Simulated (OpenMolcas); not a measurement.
**HBr (hydrogen bromide) at B3LYP/6-31G(d) (Cartesian functions)**

We compute an optimisation with harmonic vibrations of HBr (hydrogen bromide). 

The results are computed with OpenMolcas 26.06.

3 further runs of the same task are left out: 3 set aside as unsound or not needed.

**The experiment to reproduce.**

From Huber and Herzberg, Constants of Diatomic Molecules, for the gas: harmonic wavenumber 2648.97 cm⁻¹.

The runs below are set against these values where they give the same quantity.

### Step 1. The system as given

HBr: 2 atoms, total charge 0, spin state singlet. As SMILES, `Br`. The shape is that of a PBE0-D4/def2-TZVP optimisation. The run starts from this shape.

Bond lengths: Br1–H2 1.420 Å.

### Step 2. An optimisation with harmonic vibrations at B3LYP/6-31G(d) (Cartesian functions)

The input, calc.input:

```
* BrH Kohn-Sham DFT
>>> EXPORT MOLCAS_PRINT=2

&GATEWAY
 BasLib
 $CurrDir
 Coord
 2
 angstrom
 Br      -0.603220       0.217960      -0.305050
 H        0.603220      -0.217960       0.305050
 Basis
 6-31Gs
 Group
 NoSym
>>> EXPORT MOLCAS_MAXITER=50
>>> Do While

&SEWARD

&SCF
 KSDFT
 B3LYP
 PrOrbitals
 0

&SLAPAF
>>> EndDo
>>> COPY $Project.Opt.xyz $CurrDir/final.xyz
>>> COPY $Project.slapaf.h5 $CurrDir/final.slapaf.h5

&MCKINLEY
```

The basis set 6-31G* is read from a file made from the Basis Set Exchange's data (not shown).

The run is started by

```sh
$ export MOLCAS_MEM=1860
$ pymolcas calc.input > calc.log
```

What it wrote:

```text
--- Start Module: gateway ---
[...]
--- Stop Module: gateway /rc=_RC_ALL_IS_WELL_ ---
[...]
      Basis functions           37
[...]
       Convergence after   8 Iterations
[...]
::    Total KS-DFT energy                           -2574.4817363912
[...]
 *              Molecular gradients               *
 **************************************************
  Irreducible representation: a
 ------------------------------------------------------------------------------------------
                              X                       Y                       Z
 ------------------------------------------------------------------------------------------
  BR1               6.38923294840410E-03   -2.30860730728955E-03    3.23105429736836E-03
  H2               -6.38923294840410E-03    2.30860730728955E-03   -3.23105429737014E-03
 ------------------------------------------------------------------------------------------
[...]
 Geometry is converged in   3 iterations to a Minimum Structure
*****************************************************************************************************************
*****************************************************************************************************************
++ Geometry section
********************************************************************************
  Geometrical information of the final structure
********************************************************************************
  NOTE: on convergence the final predicted structure will be printed here.
  This is not identical to the structure printed in the head of the output.
 *********************************************************
[...]
       Convergence after   2 Iterations
[...]
::    Total KS-DFT energy                           -2574.4818407960
[...]
      Total spin, S                                     0.0000000000
[...]
      Total electronic charge=   36.000000
      Total            charge=   -0.000000
[...]
      Dipole Moment (debye):
      Origin of the operator (angstrom)=   -0.5942    0.2147   -0.3005
                   X=  9.4064E-01               Y= -3.3988E-01               Z=  4.7569E-01           Total=  1.1075E+00
      Quadrupole Moment (debye*angstrom):
[...]
--- Start Module: alaska ---
[...]
--- Stop Module: alaska /rc=_RC_ALL_IS_WELL_ ---
--- Start Module: slapaf ---
[...]
     Frequency:      2605.42
[...]
        Frequency:         2605.42 cm-1
      ---------------------------------
[...]
--- Stop Module: slapaf /rc=_RC_ALL_IS_WELL_ ---
[...]
```

Wall time 18 s (1 thread of AMD EPYC 7R43 (Zen 3), shared host); peak memory 0.38 GiB.

### Step 3. Outcome

At B3LYP/6-31G* (Cartesian functions):

| quantity | value |
| --- | --- |
| total energy | -2574.48184 Eh |
| dipole moment | 1.11 D |
| HOMO energy | -8.38 eV |
| LUMO energy | -0.23 eV |
| HOMO–LUMO gap | 8.14 eV |
| harmonic wavenumber | 2605 cm⁻¹ |
| zero-point energy | 15.6 kJ/mol |
| ideal-gas entropy at 298.15 K and 1 atm (symmetry number 1 as used) | 47.5 cal/(mol K) |

In words: At the final geometry: Bond lengths: Br1–H2 1.435 Å. The one mode is real, so the shape is a minimum at this level. The measured harmonic wavenumber is 2649 cm⁻¹ (Huber and Herzberg, Constants of Diatomic Molecules); the computed value is 44 cm⁻¹ (1.6 %) too low.
